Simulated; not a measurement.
# TaO2: how settings move the results, part 2 of 4

This session on TaO2 sets out to relax the cell with several choices of k mesh.

DFT r2SCAN, scalar-relativistic, plane waves, PAW. The steps go on from the part before.

## Step 5: Relaxation, k mesh: 2×2×4

The input, input.yaml:

```yaml
crystal:
  lattice:
    - [5.007146, 0.0, 0.0]
    - [0.0, 5.007146, 0.0]
    - [0.0, 0.0, 2.876101]
  atoms:
    - { symbol: Ta, position: [0.0, 0.0, 0.5] }
    - { symbol: Ta, position: [0.5, 0.5, 0.0] }
    - { symbol: O, position: [0.714724, 0.285276, 0.5] }
    - { symbol: O, position: [0.285276, 0.714724, 0.5] }
    - { symbol: O, position: [0.214724, 0.214724, 0.0] }
    - { symbol: O, position: [0.785276, 0.785276, 0.0] }
basis:
  ecutwfc: 500
kpoints:
  mp_grid: { grid: [2, 2, 4] }
hamiltonian:
  xc: r2scan
scf:
  occupations: { method: gaussian, width: 0.1 }
output:
  forces: true
  stress: true
  eigenvalues: true
relax:
  adjacent_minimum: "off"
  f_tol: 0.01
  max_steps: 60
  cell: { stress_tol: 0.05 }
```

Started as:

```
dft run input.yaml --threads 1 --pin off --max-ram 2560MiB --backend cpu --events-out ev --progress --plain --runs-dir out
```

The log of the run:

```text
Warning: RAYON_NUM_THREADS=1 ignored (pool sized by the plan → 1); use --threads N
Engine: dft, x86_64-unknown-linux-gnu
Pseudopotentials: kind: paw
Pseudopotential: Ta, paw, valence charge 13, recommended cutoff 500 eV (meta_gga), Ta.paw
Pseudopotential: O, paw, valence charge 6, recommended cutoff 500 eV (meta_gga), O.paw
Functional definition: r2SCAN
  parameter k0 = 0.174
  parameter k1 = 0.065
  parameter a1 = 4.9479
  exchange = r2scan_x(k0 = k0, k1 = k1, a1 = a1)
  correlation = r2scan_c
Crystal: 6 atoms, lattice volume = 72.108 Å³
Basis set: ecut = 500 eV, 1815 PW (Γ), exchange–correlation on 160×160×96 points (64 copies of the dense FFT grid, shifted against one another)
Bands: 31, of which v1, the nominal top of the filled ones, is band 25 counted from 1 (24 counted from 0)
Symmetry: 16 space group operations
Space group: P42/mnm (ITA 136), of the structure as read, at distance tolerance 4.2e-5 Å
k-points: 9 of 16
Non-local potential: Ta, projectors of the file, l = 0: 3, l = 1: 2, l = 2: 2, l = 3: 1
Non-local potential: O, projectors of the file, l = 0: 2, l = 1: 2, l = 2: 1
PAW form: soft (Blöchl's): semilocal exchange-correlation on the pseudo side does not see the compensation charge
PAW frozen core: Ta, regenerated for the run's functional (the file was generated under x = pbe(κ = 0.804, μ = 0.2195149727645171), c = pbe(β = 0.06672455060314922))
PAW frozen core: O, regenerated for the run's functional (the file was generated under x = pbe(κ = 0.804, μ = 0.2195149727645171), c = pbe(β = 0.06672455060314922))
PAW one-centre angular grid: Ta, 590 points (default); XC on 160 Gauss nodes
PAW one-centre angular grid: O, 302 points (default); XC on 160 Gauss nodes
Initial density: superposition of atomic densities (neutral atoms: chi_scale 0, normalization atom), corrected by the library's trained network
Initial wavefunctions: pseudopotential atomic-orbital guess
Functional: x = r2scan, c = r2scan; τ floored in thin density (d = 2e-4 eV/Å³)
SCF iter   1: F=—  HF=-22169.186359 eV  |F-HF|=—  |Δ(HF+E_count)|=         —  Δρ=1.10e-2  dr2=9.21e-2  dr2_τ=3.28e-1  ethr=1.77e-3  ⟨swp⟩=5.4  Hψ=1186  notcnv=0  defer=2
preconditioner: auto → LDOS  [insulator: Δε(μ)=0.246 eV  Ē_g=12.148 eV  σ=0.100 eV  W_gap=0.67  n_scr=22 (ndim 8)  ℏωp=25.5 eV  f_vac=0.046  D(μ)=4.87/eV (n_scr^D=46)  ε∞_Penn≈5.4  β→1.0]
SCF iter   2: F=—  HF=-22169.285045 eV  |F-HF|=—  |Δ(HF+E_count)|=   9.87e-2  Δρ=4.15e-3  dr2=9.06e-3  dr2_τ=1.95e-3  ethr=1.84e-4  ⟨swp⟩=2.0  Hψ=548  notcnv=0  defer=9
SCF iter   3: F=—  HF=-22169.285391 eV  |F-HF|=—  |Δ(HF+E_count)|=   3.47e-4  Δρ=2.36e-3  dr2=2.92e-3  dr2_τ=2.19e-4  ethr=1.81e-5  ⟨swp⟩=2.4  Hψ=467  notcnv=0  defer=9
SCF iter   4: F=—  HF=-22169.285482 eV  |F-HF|=—  |Δ(HF+E_count)|=   9.06e-5  Δρ=7.86e-4  dr2=2.63e-4  dr2_τ=3.75e-5  ethr=5.85e-6  ⟨swp⟩=2.0  Hψ=421  notcnv=0  defer=9
SCF iter   5: F=—  HF=-22169.285644 eV  |F-HF|=—  |Δ(HF+E_count)|=   1.63e-4  Δρ=3.13e-4  dr2=2.54e-5  dr2_τ=3.92e-6  ethr=5.26e-7  ⟨swp⟩=2.0  Hψ=423  notcnv=0  defer=9
SCF iter   6: F=—  HF=-22169.285731 eV  |F-HF|=—  |Δ(HF+E_count)|=   8.65e-5  Δρ=1.47e-4  dr2=6.62e-6  dr2_τ=4.96e-7  ethr=5.07e-8  ⟨swp⟩=2.0  Hψ=456  notcnv=0  defer=9
SCF iter   7: F=—  HF=-22169.285752 eV  |F-HF|=—  |Δ(HF+E_count)|=   2.08e-5  Δρ=5.31e-5  dr2=7.39e-7  dr2_τ=7.80e-8  ethr=1.32e-8  ⟨swp⟩=2.0  Hψ=462  notcnv=0  defer=9
SCF iter   8: F=-22169.285755 eV  HF=-22169.285755 eV  |F-HF|=2.59e-8  |Δ(HF+E_count)|=   2.89e-6  Δρ=7.11e-6  dr2=2.21e-8  dr2_τ=1.29e-9  ethr=2.00e-10  ⟨swp⟩=8.1  Hψ=1362  notcnv=0
SCF 1 converged in 8 iterations: F = -22169.285755 eV  dr2 = 2.21e-8
relax step   1: F+E_penalty+E_count = -22169.28575455 eV  Δ(F+E_penalty+E_count) = +0.000e0 eV  max|allowed force component| = 2.544e-1 eV/Å  Δτ_max = 0.0000 Å  P = -7.018 GPa  Ω = 72.108 Å³  (8 SCF iters, dr2 threshold 1.00e-7 eV, accepted)
Crystal: 6 atoms, lattice volume = 70.167 Å³
Basis set: ecut = 500 eV, 1811 PW (Γ), exchange–correlation on 160×160×96 points (64 copies of the dense FFT grid, shifted against one another)
Initial density: handed on by an earlier stage of this run
Initial wavefunctions: those handed on with the density
iter 1 solved again at ethr=1.35e-4 eV; its pass at ethr=3.10e-3 eV (dr2=6.75e-2 eV) is discarded
SCF iter   1: F=—  HF=-22169.357724 eV  |F-HF|=—  |Δ(HF+E_count)|=         —  Δρ=1.20e-2  dr2=6.78e-2  dr2_τ=2.68e-1  ethr=1.35e-4  ⟨swp⟩=1.1  Hψ=1709  notcnv=0
preconditioner: auto → LDOS  [metal: Δε(μ)=0.024 eV  Ē_g=12.232 eV  σ=0.100 eV  W_gap=0.13  n_scr=22 (ndim 8)  ℏωp=25.8 eV  f_vac=0.024  D(μ)=4.21/eV (n_scr^D=38)  β→1.0]
SCF iter   2: F=—  HF=-22169.370632 eV  |F-HF|=—  |Δ(HF+E_count)|=   1.29e-2  Δρ=6.27e-3  dr2=1.91e-2  dr2_τ=2.17e-3  ethr=1.35e-4  ⟨swp⟩=2.0  Hψ=550  notcnv=0
SCF iter   3: F=—  HF=-22169.370115 eV  |F-HF|=—  |Δ(HF+E_count)|=   5.17e-4  Δρ=1.37e-3  dr2=6.63e-4  dr2_τ=1.48e-4  ethr=3.83e-5  ⟨swp⟩=2.1  Hψ=428  notcnv=0
SCF iter   4: F=—  HF=-22169.371203 eV  |F-HF|=—  |Δ(HF+E_count)|=   1.09e-3  Δρ=7.31e-4  dr2=2.56e-4  dr2_τ=2.97e-5  ethr=1.33e-6  ⟨swp⟩=2.0  Hψ=480  notcnv=0
SCF iter   5: F=—  HF=-22169.371279 eV  |F-HF|=—  |Δ(HF+E_count)|=   7.55e-5  Δρ=2.38e-4  dr2=2.19e-5  dr2_τ=1.43e-6  ethr=5.11e-7  ⟨swp⟩=2.1  Hψ=408  notcnv=0
SCF iter   6: F=—  HF=-22169.371335 eV  |F-HF|=—  |Δ(HF+E_count)|=   5.64e-5  Δρ=5.34e-5  dr2=1.11e-6  dr2_τ=8.77e-8  ethr=4.37e-8  ⟨swp⟩=2.0  Hψ=483  notcnv=0
SCF iter   7: F=-22169.371338 eV  HF=-22169.371337 eV  |F-HF|=2.39e-8  |Δ(HF+E_count)|=   2.51e-6  Δρ=1.31e-5  dr2=6.83e-8  dr2_τ=1.16e-8  ethr=1.20e-9  ⟨swp⟩=7.1  Hψ=1313  notcnv=0
SCF 2 converged in 7 iterations: F = -22169.371338 eV  dr2 = 6.83e-8
relax step   2: F+E_penalty+E_count = -22169.37133751 eV  Δ(F+E_penalty+E_count) = -8.558e-2 eV  max|allowed force component| = 1.045e-1 eV/Å  Δτ_max = 0.0322 Å  P = +0.695 GPa  Ω = 70.167 Å³  energy of the carried Pulay correction = +1.120e-3 eV  (7 SCF iters, dr2 threshold 6.00e-7 eV, accepted)
Crystal: 6 atoms, lattice volume = 70.305 Å³
Basis set: ecut = 500 eV, 1795 PW (Γ), exchange–correlation on 160×160×96 points (64 copies of the dense FFT grid, shifted against one another)
iter 1 solved again at ethr=8.13e-6 eV; its pass at ethr=3.10e-3 eV (dr2=4.07e-3 eV) is discarded
SCF iter   1: F=—  HF=-22169.378731 eV  |F-HF|=—  |Δ(HF+E_count)|=         —  Δρ=2.71e-3  dr2=4.07e-3  dr2_τ=6.67e-3  ethr=8.13e-6  ⟨swp⟩=1.7  Hψ=1517  notcnv=0
preconditioner: auto → LDOS  [insulator: Δε(μ)=0.310 eV  Ē_g=12.259 eV  σ=0.100 eV  W_gap=0.78  n_scr=22 (ndim 8)  ℏωp=25.8 eV  f_vac=0.036  D(μ)=5.43/eV (n_scr^D=66)  ε∞_Penn≈5.4  β→1.0]
SCF iter   2: F=—  HF=-22169.379247 eV  |F-HF|=—  |Δ(HF+E_count)|=   5.16e-4  Δρ=1.92e-3  dr2=1.60e-3  dr2_τ=1.77e-4  ethr=8.13e-6  ⟨swp⟩=2.0  Hψ=508  notcnv=0
SCF iter   3: F=—  HF=-22169.379737 eV  |F-HF|=—  |Δ(HF+E_count)|=   4.90e-4  Δρ=3.31e-4  dr2=2.14e-5  dr2_τ=3.72e-6  ethr=3.20e-6  ⟨swp⟩=2.1  Hψ=469  notcnv=0
SCF iter   4: F=—  HF=-22169.379863 eV  |F-HF|=—  |Δ(HF+E_count)|=   1.27e-4  Δρ=1.04e-4  dr2=4.92e-6  dr2_τ=3.53e-7  ethr=4.28e-8  ⟨swp⟩=2.1  Hψ=506  notcnv=0
SCF iter   5: F=—  HF=-22169.379871 eV  |F-HF|=—  |Δ(HF+E_count)|=   7.84e-6  Δρ=4.31e-5  dr2=1.06e-6  dr2_τ=5.13e-8  ethr=9.84e-9  ⟨swp⟩=2.0  Hψ=458  notcnv=0
SCF iter   6: F=-22169.379872 eV  HF=-22169.379872 eV  |F-HF|=3.28e-8  |Δ(HF+E_count)|=   1.06e-6  Δρ=1.28e-5  dr2=4.99e-8  dr2_τ=1.40e-8  ethr=1.20e-9  ⟨swp⟩=7.0  Hψ=1281  notcnv=0
SCF 3 converged in 6 iterations: F = -22169.379872 eV  dr2 = 4.99e-8
relax step   3: F+E_penalty+E_count = -22169.37987217 eV  Δ(F+E_penalty+E_count) = -8.535e-3 eV  max|allowed force component| = 5.554e-2 eV/Å  Δτ_max = 0.0032 Å  P = +0.127 GPa  Ω = 70.305 Å³  energy of the carried Pulay correction = +1.040e-3 eV  (6 SCF iters, dr2 threshold 6.00e-7 eV, accepted)
Crystal: 6 atoms, lattice volume = 70.359 Å³
Basis set: ecut = 500 eV, 1803 PW (Γ), exchange–correlation on 160×160×96 points (64 copies of the dense FFT grid, shifted against one another)
iter 1 solved again at ethr=3.09e-7 eV; its pass at ethr=3.10e-3 eV (dr2=1.54e-4 eV) is discarded
SCF iter   1: F=—  HF=-22169.380454 eV  |F-HF|=—  |Δ(HF+E_count)|=         —  Δρ=5.62e-4  dr2=1.84e-4  dr2_τ=1.98e-3  ethr=3.09e-7  ⟨swp⟩=2.2  Hψ=1434  notcnv=0
preconditioner: auto → LDOS  [insulator: Δε(μ)=0.271 eV  Ē_g=12.260 eV  σ=0.100 eV  W_gap=0.69  n_scr=22 (ndim 8)  ℏωp=25.8 eV  f_vac=0.036  D(μ)=5.35/eV (n_scr^D=66)  ε∞_Penn≈5.4  β→1.0]
SCF iter   2: F=—  HF=-22169.380645 eV  |F-HF|=—  |Δ(HF+E_count)|=   1.91e-4  Δρ=3.70e-4  dr2=6.81e-5  dr2_τ=6.19e-6  ethr=3.09e-7  ⟨swp⟩=2.0  Hψ=505  notcnv=0
SCF iter   3: F=—  HF=-22169.380634 eV  |F-HF|=—  |Δ(HF+E_count)|=   1.10e-5  Δρ=6.58e-5  dr2=1.48e-6  dr2_τ=1.24e-7  ethr=1.36e-7  ⟨swp⟩=2.4  Hψ=482  notcnv=0
SCF iter   4: F=-22169.380636 eV  HF=-22169.380635 eV  |F-HF|=2.84e-7  |Δ(HF+E_count)|=   1.17e-6  Δρ=2.27e-5  dr2=2.00e-7  dr2_τ=1.67e-8  ethr=1.20e-9  ⟨swp⟩=7.2  Hψ=1282  notcnv=0
SCF 4 converged in 4 iterations: F = -22169.380636 eV  dr2 = 2.00e-7
relax step   4: F+E_penalty+E_count = -22169.38063568 eV  Δ(F+E_penalty+E_count) = -7.635e-4 eV  max|allowed force component| = 4.127e-3 eV/Å  Δτ_max = 0.0031 Å  P = -0.015 GPa  Ω = 70.359 Å³  energy of the carried Pulay correction = +1.008e-3 eV  (4 SCF iters, dr2 threshold 6.00e-7 eV, accepted)
Basis set: ecut = 500 eV, 1803 PW (Γ), exchange–correlation on 144×144×96 points (64 copies of the dense FFT grid, shifted against one another)
Initial wavefunctions: pseudopotential atomic-orbital guess (no wavefunctions were taken with the density)
iter 1 solved again at ethr=1.47e-8 eV; its pass at ethr=3.10e-3 eV (dr2=7.33e-6 eV) is discarded
SCF iter   1: F=—  HF=-22169.379528 eV  |F-HF|=—  |Δ(HF+E_count)|=         —  Δρ=1.71e-4  dr2=1.47e-6  dr2_τ=6.69e-6  ethr=1.47e-8  ⟨swp⟩=4.0  Hψ=2094  notcnv=0
preconditioner: auto → LDOS  [insulator: Δε(μ)=0.266 eV  Ē_g=12.261 eV  σ=0.100 eV  W_gap=0.67  n_scr=22 (ndim 8)  ℏωp=25.8 eV  f_vac=0.036  D(μ)=5.34/eV (n_scr^D=66)  ε∞_Penn≈5.4  β→1.0]
SCF iter   2: F=—  HF=-22169.379560 eV  |F-HF|=—  |Δ(HF+E_count)|=   3.22e-5  Δρ=1.62e-5  dr2=8.21e-8  dr2_τ=9.69e-9  ethr=2.94e-9  ⟨swp⟩=2.0  Hψ=434  notcnv=0
SCF iter   3: F=—  HF=-22169.379560 eV  |F-HF|=—  |Δ(HF+E_count)|=   1.26e-7  Δρ=8.26e-6  dr2=2.42e-8  dr2_τ=4.68e-9  ethr=1.64e-10  ⟨swp⟩=2.0  Hψ=464  notcnv=0
SCF iter   4: F=—  HF=-22169.379560 eV  |F-HF|=—  |Δ(HF+E_count)|=   1.94e-8  Δρ=3.33e-6  dr2=3.45e-9  dr2_τ=5.74e-10  ethr=4.83e-11  ⟨swp⟩=2.0  Hψ=443  notcnv=0
SCF iter   5: F=—  HF=-22169.379560 eV  |F-HF|=—  |Δ(HF+E_count)|=   8.91e-9  Δρ=2.11e-6  dr2=8.11e-10  dr2_τ=3.67e-10  ethr=6.90e-12  ⟨swp⟩=2.0  Hψ=468  notcnv=0
SCF iter   6: F=—  HF=-22169.379560 eV  |F-HF|=—  |Δ(HF+E_count)|=   4.71e-9  Δρ=5.41e-7  dr2=6.33e-11  dr2_τ=1.97e-11  ethr=1.62e-12  ⟨swp⟩=2.0  Hψ=466  notcnv=0
SCF iter   7: F=-22169.379560 eV  HF=-22169.379560 eV  |F-HF|=3.27e-11  |Δ(HF+E_count)|=  3.27e-10  Δρ=1.01e-7  dr2=2.96e-12  dr2_τ=4.20e-13  ethr=1.00e-12  ⟨swp⟩=5.0  Hψ=1032  notcnv=0
SCF 5 converged in 7 iterations: F = -22169.379560 eV  dr2 = 2.96e-12
relax step   5: F+E_penalty+E_count = -22169.37955991 eV  Δ(F+E_penalty+E_count) = +1.076e-3 eV  max|allowed force component| = 4.121e-3 eV/Å  Δτ_max = 0.0000 Å  P = -0.003 GPa  Ω = 70.359 Å³  stress off target by 3.90e-2 GPa  SCF on the basis re-selected at this cell (its energy is not comparable with the rows above)  (7 SCF iters)
basis re-selected at this cell: Δ(F+E_penalty+E_count) = +1.076e-3 eV, ΔP = +0.012 GPa vs the last step (what re-selecting the basis moved, of the pressure what is left beyond the Pulay correction that the steps carried, after the strain that the cell walked since its last selection, with what the two solves' SCF thresholds leave and, on support functions, any second-order correction that the steps lacked; it is no measure of the basis error at this ecutwfc). The dense FFT grid was sized anew with the basis: this SCF ran on 36×36×24 points, the steps before it on 40×40×24, so part of this shift can come from that change (see relax.cell in the input reference). This SCF's stress stands 3.90e-2 GPa from its target on what of the cell is left free (relax.cell.stress_tol is 5.00e-2 GPa) and its largest allowed force component is 4.12e-3 eV/Å (relax.f_tol is 1.00e-2 eV/Å): within both
SCF converged after 7 iterations
Free energy (F): -22169.379560 eV
Harris-Foulkes:  -22169.379560 eV  (|F-HF|=3.27e-11)
Internal energy: -22169.352864 eV  (E = F + TS)
E sigma→0 (E₀):  -22169.366212 eV
Entropy (-TS):   -0.026696 eV (-4.449 meV/atom)
Fermi energy:    14.368388 eV
--- Per-component energies (eV) ---
  E_band       = -380.404293
  E_kinetic    = 1440.761772
  E_local      = -2830.857901  (includes V_loc(G=0)·N_el)
  E_nonlocal   = 218.241323
  E_hartree    = 998.668069
  E_xc         = -702.093644
  E_vxc        = -865.268237  (∫ρ·V_xc dr)
  E_paw        = -17486.831910  (= ΣΔE_a)
  E_vpaw       = -389.576202  (= ΣTr[D̂ρ^β])
  E_aug_tail   = 0.004115  (compensation charges beyond the density's cutoff)
  E_vtau       = 48.954708  (kinetic-family band-sum trace: ∫τ·v_τ [+ j·A + Jᵃ·Aᵃ] dr)
  E_ewald      = -3805.604364
  E_core_change = -1.640324  (= ΣΔE_core)
  E_smearing   = -0.026696  (= −TS)
  E_closure    = -0.000000  (closes the sum)
  Σ components = -22169.379560   (vs F -22169.379560, Δ=0.00e0)
--- Forces (eV/Å), atoms counted from 1 ---
  atom   1  Ta     0.00000000    -0.00000000     0.00000000
  atom   2  Ta     0.00000000     0.00000000     0.00000000
  atom   3  O     -0.00412077     0.00412077     0.00000000
  atom   4  O      0.00412077    -0.00412077     0.00000000
  atom   5  O     -0.00412077    -0.00412077     0.00000000
  atom   6  O      0.00412077     0.00412077     0.00000000
  max |Σ_I F_I| component: 3.47e-18 eV/Å
--- Stress (GPa, compression-positive) ---
        0.015125      -0.000000       0.000000
       -0.000000       0.015125       0.000000
        0.000000       0.000000      -0.038965
  P = ⅓ Tr σ = -0.0029 GPa (-0.029 kbar)
--- Band table (eV; the first three rows and the last of 9) ---
  k-point 0: bands = ["-57.8933", "-57.8869", "-23.9927", "-23.9927", "-23.7252", "-23.7252", "-23.4664", "-23.4311", "-8.9325", "-8.0879", "-7.0077", "-7.0077", "3.8421", "4.2454", "5.1054", "6.8327", "6.8327", "7.6755", "7.6755", "8.6505", "9.3217", "9.3217", "9.4517", "10.0950", "12.3450", "12.7677", "14.4584", "15.4690", "15.4690", "16.9498", "17.9854"]
  k-point 1: bands = ["-57.8702", "-57.8656", "-23.9288", "-23.9288", "-23.8911", "-23.8697", "-23.6597", "-23.6597", "-8.2928", "-7.6729", "-7.3528", "-7.3528", "4.9994", "5.0697", "5.8659", "6.0000", "6.0000", "6.8313", "7.5058", "8.3262", "8.3262", "8.6433", "8.6433", "9.6498", "14.1346", "14.4002", "14.6553", "15.1379", "15.1379", "17.2329", "19.0214"]
  k-point 2: bands = ["-57.8456", "-57.8456", "-24.2831", "-24.2831", "-23.8699", "-23.8699", "-23.5861", "-23.5861", "-7.7034", "-7.7034", "-7.4568", "-7.4568", "5.4469", "5.4469", "6.3566", "6.3566", "6.3688", "6.3688", "6.7833", "6.7833", "7.8161", "7.8161", "8.8440", "8.8440", "15.2221", "15.2221", "15.4420", "15.4420", "17.4856", "17.4856", "19.4583"]
  k-point 8: bands = ["-57.8456", "-57.8456", "-24.2826", "-24.2826", "-23.8716", "-23.8716", "-23.5873", "-23.5873", "-7.7550", "-7.7550", "-7.3911", "-7.3911", "5.4614", "5.4614", "5.6129", "5.6129", "6.3975", "6.3975", "6.8188", "6.8188", "8.6629", "8.6629", "9.4200", "9.4200", "14.7837", "14.7837", "14.9475", "14.9475", "17.5549", "17.5549", "20.2460"]
--- Relaxed structure (4 steps of the walk, 4 accepted, 1 SCFs on fresh bases) ---
  F+E_penalty+E_count = -22169.37955991 eV   max|allowed force component| = 4.121e-3 eV/Å   (the final SCF, on the basis selected at the relaxed cell)
  cell:  # Å, volume = 70.3589 Å³
    - [4.907797737489975, 1.0136326324519255e-33, 0.0]
    - [-1.7666168737019272e-33, 4.907797737489975, 0.0]
    - [0.0, 0.0, 2.9210969839133107]
  atoms:
    - { symbol: Ta, position: [-1.7322477474960863e-19, -1.1548318316640581e-19, 0.5] }
    - { symbol: Ta, position: [0.5, 0.5, 0.0] }
    - { symbol: O, position: [0.7102060719229605, 0.2897939280770396, 0.5] }
    - { symbol: O, position: [0.2897939280770396, 0.7102060719229605, 0.5] }
    - { symbol: O, position: [0.2102060719229604, 0.2102060719229604, 0.0] }
    - { symbol: O, position: [0.7897939280770395, 0.7897939280770395, 0.0] }
```

Wall time 40 s (1 thread of Intel Xeon at 2.50GHz (Skylake/Cascade Lake), shared host); peak memory 0.54 GiB.

Step by step:

| step | E - E(step 1) (eV/cell) | largest force component (eV/Å) | pressure (GPa) | volume (Å³) |
| --- | --- | --- | --- | --- |
| 1 | 0.0000 | 0.2544 | -7.02 | 72.11 |
| 2 | -0.0856 | 0.1045 | 0.69 | 70.17 |
| 3 | -0.0941 | 0.0555 | 0.13 | 70.31 |
| 4 | -0.0949 | 0.0041 | -0.01 | 70.36 |
| 5 | -0.0938 | 0.0041 | 0.00 | 70.36 |

Step 1 is the start. Step 5 repeats the geometry before it on a plane-wave basis chosen anew for that cell, so its energy need not be comparable with the rows above.

|  | before | after | change |
| --- | --- | --- | --- |
| a (Å) | 5.007 | 4.908 | -2.0 % |
| b (Å) | 5.007 | 4.908 | -2.0 % |
| c (Å) | 2.876 | 2.921 | +1.6 % |
| volume (Å³/atom) | 12.02 | 11.73 | -2.4 % |
| shortest distance (Å) | 2.020 | 2.011 | -0.4 % |
| space group (0.01 Å) | P4_2/mnm | P4_2/mnm | same |

The run keeps the 16 symmetry operations of the start, so it could not have lowered the symmetry.

Read-out: -3694.8944 eV/atom at zero smearing, volume 11.73 Å³/atom and no gap on the mesh.

## Step 6: Relaxing with k mesh 4×4×4

Edit input.yaml of step 5 so:

```diff
@@ -15,3 +15,3 @@
 kpoints:
-  mp_grid: { grid: [2, 2, 4] }
+  mp_grid: { grid: [4, 4, 4] }
 hamiltonian:
```

Started as:

```
dft run input.yaml --threads 1 --pin off --max-ram 2560MiB --backend cpu --events-out ev --progress --plain --runs-dir out
```

The log of the run, cut to the lines that bear on the results:

```text
[...]
relax step   5: F+E_penalty+E_count = -22169.29316685 eV  Δ(F+E_penalty+E_count) = +1.035e-3 eV  max|allowed force component| = 2.398e-3 eV/Å  Δτ_max = 0.0000 Å  P = +0.013 GPa  Ω = 70.460 Å³  stress off target by 2.78e-2 GPa  SCF on the basis re-selected at this cell (its energy is not [...]
SCF converged after 5 iterations
Free energy (F): -22169.293167 eV
[...]
E sigma→0 (E₀):  -22169.282778 eV
[...]
    - [-9.267498353846177e-34, 4.9024531509430584, 0.0]
    - [0.0, 0.0, 2.931670138267752]
  atoms:
    - { symbol: Ta, position: [4.3306193687402144e-20, -1.443539789580071e-19, 0.5] }
    - { symbol: Ta, position: [0.5, 0.5, 0.0] }
    - { symbol: O, position: [0.7074867757993772, 0.29251322420062276, 0.5] }
    - { symbol: O, position: [0.29251322420062276, 0.7074867757993772, 0.5] }
    - { symbol: O, position: [0.2074867757993773, 0.2074867757993773, 0.0] }
    - { symbol: O, position: [0.7925132242006228, 0.7925132242006228, 0.0] }
```

Run time: 64 s. Hardware: 1 thread of Intel Xeon at 2.50GHz (Skylake/Cascade Lake), shared host; peak memory 0.56 GiB.

This run gives -3694.8805 eV/atom at zero smearing, volume 11.74 Å³/atom and no gap on the mesh.

(Part 2 of 4 ends here.)
